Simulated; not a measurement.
# ZrC: response to strain, part 2 of 2

ZrC is deformed so: zz strain of +3 %. What stress and forces result, by LAPW, PAW and all-electron datasets made for the crystal?

DFT PBEsol; a database cell (COD). «Crystal datasets» are all-electron PAW datasets made for this crystal. Earlier steps stand in the parts before.

### Step 5. All-electron PAW on datasets made for the crystal

File input.yaml:

```yaml
crystal:
  lattice:
    - [0.0, 2.35021, 2.4207163]
    - [2.35021, 0.0, 2.4207163]
    - [2.35021, 2.35021, 0.0]
  atoms:
    - { symbol: Zr, position: [0.5, 0.5, 0.5] }
    - { symbol: C, position: [0.0, 0.0, 0.0] }
kpoints:
  mp_grid: { grid: [15, 15, 15] }
scf:
  occupations: { method: fermi_dirac, width: 0.05 }
hamiltonian:
  xc: pbesol
  pseudopotentials: { kind: all_electron, datasets: crystal }
output:
  forces: true
  stress: true
  eigenvalues: true
  efg: { contact_densities: true }
```

On the command line:

```console
dft run input.yaml --threads 1 --pin off --max-ram 3072MiB --backend cpu --events-out ev --progress --plain --runs-dir out
```

The log of the run:

```text
hamiltonian.pseudopotentials.datasets: crystal makes datasets for this crystal and solves the spheres of its atoms anew in each pass: cutoff 280.0 eV, the density's 1120.0 eV; for an error of 0.50 meV an atom under PBE, 1.0 meV for the cell; an energy difference from a run of another recipe may be off by several times the error for the cell, under r2SCAN by more, where some 0.1 meV an atom stays at smaller errors; C in spheres of 1.048 Å, 4 of its electrons in bands; Zr in spheres of 1.296 Å, 12 of its electrons in bands
Zr: output.efg is read without spin–orbit coupling, which moves field gradients at and beside such atoms by some per cent and up to a factor of two; PAW files take it under magnetization.noncollinear and magnetization.spin_orbit
Engine: dft
Pseudopotentials: kind: all_electron
Pseudopotential: Zr, paw, valence charge 12, recommended cutoff 280 eV (normal), Koelling and Harmon's equation, gaussian nucleus
Pseudopotential: C, paw, valence charge 4, recommended cutoff 280 eV (normal), Koelling and Harmon's equation, gaussian nucleus
Functional definition: PBEsol
  exchange = pbesol_x
  correlation = pbesol_c
Crystal: 2 atoms, lattice volume = 26.742 Å³
Basis set: ecut = 280 eV, 283 PW (Γ), exchange–correlation on 40×40×40 points (8 copies of the dense FFT grid, shifted against one another)
Bands: 12, of which v1, the nominal top of the filled ones, is band 8 counted from 1 (7 counted from 0)
Symmetry: 16 space group operations
Space group: I4/mmm (ITA 139), of the structure as read, at distance tolerance 3.0e-5 Å
k-points: 288 of 3375
Non-local potential: Zr, projectors of the file, l = 0: 2, l = 1: 2, l = 2: 2
Non-local potential: C, projectors of the file, l = 0: 1, l = 1: 2
PAW form: soft (Blöchl's): semilocal exchange-correlation on the pseudo side does not see the compensation charge
PAW one-centre angular grid: Zr, 590 points (default); XC on its mesh's 1873 points in the sphere
PAW one-centre angular grid: C, 110 points (default); XC on its mesh's 1985 points in the sphere
Initial density: superposition of atomic densities (neutral atoms: chi_scale 0, normalization atom)
Initial wavefunctions: pseudopotential atomic-orbital guess
Functional: x = pbesol(κ = 0.804, μ = 0.12345679012345678), c = pbesol(β = 0.046)
iter 1 solved again at ethr=4.91e-2 eV; its pass at ethr=1.00e-1 eV (dr2=7.85e0 eV) is discarded
SCF iter   1: F=—  HF=-98907.888028 eV  |F-HF|=—  |Δ(HF+E_count)|=         —  Δρ=1.39e-1  dr2=7.79e0  ethr=4.91e-2  ⟨swp⟩=2.0  Hψ=17890  notcnv=0
preconditioner: auto → none  [metal: Δε(μ)=0.055 eV  Ē_g=18.115 eV  σ=0.050 eV  W_gap=0.26  n_scr=8 (ndim 8)  ℏωp=26.9 eV  f_vac=0.000  D(μ)=0.10/eV (n_scr^D=0)  sad-step TF]
iter 2 solved again at ethr=3.49e-3 eV; its pass at ethr=4.87e-2 eV (dr2=5.59e-1 eV) is discarded
SCF iter   2: F=—  HF=-98906.437259 eV  |F-HF|=—  |Δ(HF+E_count)|=    1.45e0  Δρ=3.68e-2  dr2=5.06e-1  ethr=3.49e-3  ⟨swp⟩=2.9  Hψ=14745  notcnv=0  defer=15
eigensolver tolerance schedule: the retry pair's looser diagonalisation over-reported the residual by 0.10 of it (diagonalisation noise at 0.11 of the residual, at the tolerance the schedule requests for it); recorded, not acted on — ethr = c·dr2/N_el stays at c = 1.0e-1
SCF iter   3: F=—  HF=-98906.338730 eV  |F-HF|=—  |Δ(HF+E_count)|=   9.85e-2  Δρ=2.22e-2  dr2=1.07e-1  ethr=3.17e-3  ⟨swp⟩=3.2  Hψ=9136  notcnv=0  defer=6
SCF iter   4: F=—  HF=-98906.337891 eV  |F-HF|=—  |Δ(HF+E_count)|=   8.40e-4  Δρ=6.85e-3  dr2=9.07e-3  ethr=6.67e-4  ⟨swp⟩=3.0  Hψ=7843  notcnv=0  defer=3
SCF iter   5: F=—  HF=-98906.335902 eV  |F-HF|=—  |Δ(HF+E_count)|=   1.99e-3  Δρ=2.08e-3  dr2=1.33e-3  ethr=5.67e-5  ⟨swp⟩=3.0  Hψ=9521  notcnv=0  defer=1
SCF iter   6: F=—  HF=-98906.336485 eV  |F-HF|=—  |Δ(HF+E_count)|=   5.83e-4  Δρ=4.02e-4  dr2=1.84e-5  ethr=8.32e-6  ⟨swp⟩=3.0  Hψ=8438  notcnv=0  defer=1
SCF iter   7: F=—  HF=-98906.336487 eV  |F-HF|=—  |Δ(HF+E_count)|=   1.37e-6  Δρ=7.04e-5  dr2=4.46e-7  ethr=1.15e-7  ⟨swp⟩=3.1  Hψ=7168  notcnv=0
SCF iter   8: F=-98906.336487 eV  HF=-98906.336487 eV  |F-HF|=9.31e-10  |Δ(HF+E_count)|=   1.73e-7  Δρ=6.98e-6  dr2=4.55e-9  ethr=2.79e-9  ⟨swp⟩=3.1  Hψ=6939  notcnv=0
SCF 1 converged in 8 iterations: F = -98906.336486 eV  dr2 = 4.55e-9
  Residual-converged pass: ⟨swp⟩=4.2  Hψ=9048  notcnv=0  max |occ|·‖R‖ = 5.2e-6 eV (tolerance 5.3e-6 eV)  dr2=4.30e-9  dr2_onsite=2.68e-9  max |Δocc| = 3.6e-9
SCF converged after 8 iterations
Free energy (F): -98906.336486 eV
Harris-Foulkes:  -98906.336486 eV  (|F-HF|=9.31e-10)
Internal energy: -98906.334031 eV  (E = F + TS)
E sigma→0 (E₀):  -98906.335259 eV
Entropy (-TS):   -0.002454 eV (-1.227 meV/atom)
Past the cutoff: the bands carry plane waves up to 1.75 times it, of which those up to 1.5 times it add -0.000262 eV an atom, each by itself; the spheres take 0.000165 eV an atom off the energy for waves past 1.75 times it
By the cutoff:   a pressure is off by up to 0.006 GPa (1.2 times the spheres' own share and the shells' term, over an atom's volume, and 0.004 GPa: a bound that held against runs at twice the plane waves)
Past the cutoffs: a stress includes 0.0014 GPa for waves and charges beyond them, in addition to the slope of what the spheres take
In the spheres:  the bands' charges fall short by 7.7e-7 e at most (sound up to 1e-3)
Fermi energy:    15.848776 eV
--- Per-component energies (eV) ---
  The terms above E_closure are by the made datasets' own strengths, without shells solved beside the bands.
--- Forces (eV/Å), atoms counted from 1 ---
  atom   1  Zr     0.00000000     0.00000000     0.00000000
  atom   2  C     -0.00000000     0.00000000     0.00000000
  max |Σ_I F_I| component: 2.21e-29 eV/Å
--- Stress (GPa, compression-positive) ---
       -7.303045       0.000000       0.000000
        0.000000      -7.303045       0.000000
        0.000000       0.000000     -16.050204
  P = ⅓ Tr σ = -10.2188 GPa (-102.188 kbar)
--- PAW observables at the nuclei: V_zz in 10²¹ V/m², potentials from the cell's mean, atoms counted from 1 ---
  atom   1  Zr V_zz =    +4.408910   η = 0.0000   by run symmetry: allowed
            electrostatic potential = -5927.267479 V   contact ρ = 489773.865136 e/Å³
  atom   2  C  V_zz =    +0.360576   η = 0.0000   by run symmetry: allowed
            electrostatic potential = -421.836055 V   contact ρ = 862.808566 e/Å³
--- Band table (eV; the first three rows and the last of 288) ---
  k-point 0: bands = ["-32.2266", "-10.0046", "-9.9769", "-9.9769", "4.6744", "16.7106", "16.7190", "16.8445", "16.8445", "17.0024"]
  k-point 1: bands = ["-32.2228", "-10.0273", "-9.9944", "-9.9794", "4.7723", "15.9764", "16.1336", "16.2757", "17.0740", "17.2042"]
  k-point 2: bands = ["-32.2118", "-10.1241", "-10.0101", "-9.9863", "5.0551", "14.9712", "15.3307", "15.4547", "17.3935", "17.4989"]
  k-point 287: bands = ["-32.1141", "-10.6562", "-10.2323", "-10.2090", "5.9190", "13.5327", "14.0659", "15.7844", "16.0814", "20.4683"]
```

It took 20 s on 1 thread of Arm Neoverse V1, shared host; peak memory 0.59 GiB.

Result: pressure -10.22 GPa; no gap; Vzz Zr1 4.41 (η = 0.00), C2 0.36 (η = 0.00) (10²¹ V/m²).

### Step 6. Stress and forces compared

Stress (GPa, compression positive):

| method | xx | yy | zz | yz | xz | xy |
| --- | --- | --- | --- | --- | --- | --- |
| LAPW | -7.30 | -7.30 | -16.05 | 0.00 | 0.00 | 0.00 |
| PAW | -7.36 | -7.36 | -16.11 | 0.00 | 0.00 | 0.00 |
| crystal datasets | -7.30 | -7.30 | -16.05 | 0.00 | 0.00 | 0.00 |

| method | pressure (GPa) | Vzz Zr1 (10²¹ V/m²) | Vzz C2 (10²¹ V/m²) | SCF cycles, all passes |
| --- | --- | --- | --- | --- |
| LAPW | -10.22 | – | – | 10 |
| PAW | -10.27 | 4.38 | 0.36 | 6 |
| crystal datasets | -10.22 | 4.41 | 0.36 | 8 |

### Step 7. What came out

What follows sums up all 2 parts.

| quantity | value |
| --- | --- |
| pressure | LAPW -10.22, PAW -10.27, crystal datasets -10.22 GPa |
| largest shear or deviatoric stress (LAPW) | 5.83 GPa |

The largest part of the stress beyond the pressure is 5.83 GPa in size, in the zz component; the atoms are carried along and not relaxed. No run of the undeformed cell stands beside it, so the pressure holds what the given cell had before the change. PAW: stress within 0.06 GPa of LAPW. Crystal datasets: stress within 0.01 GPa of LAPW.
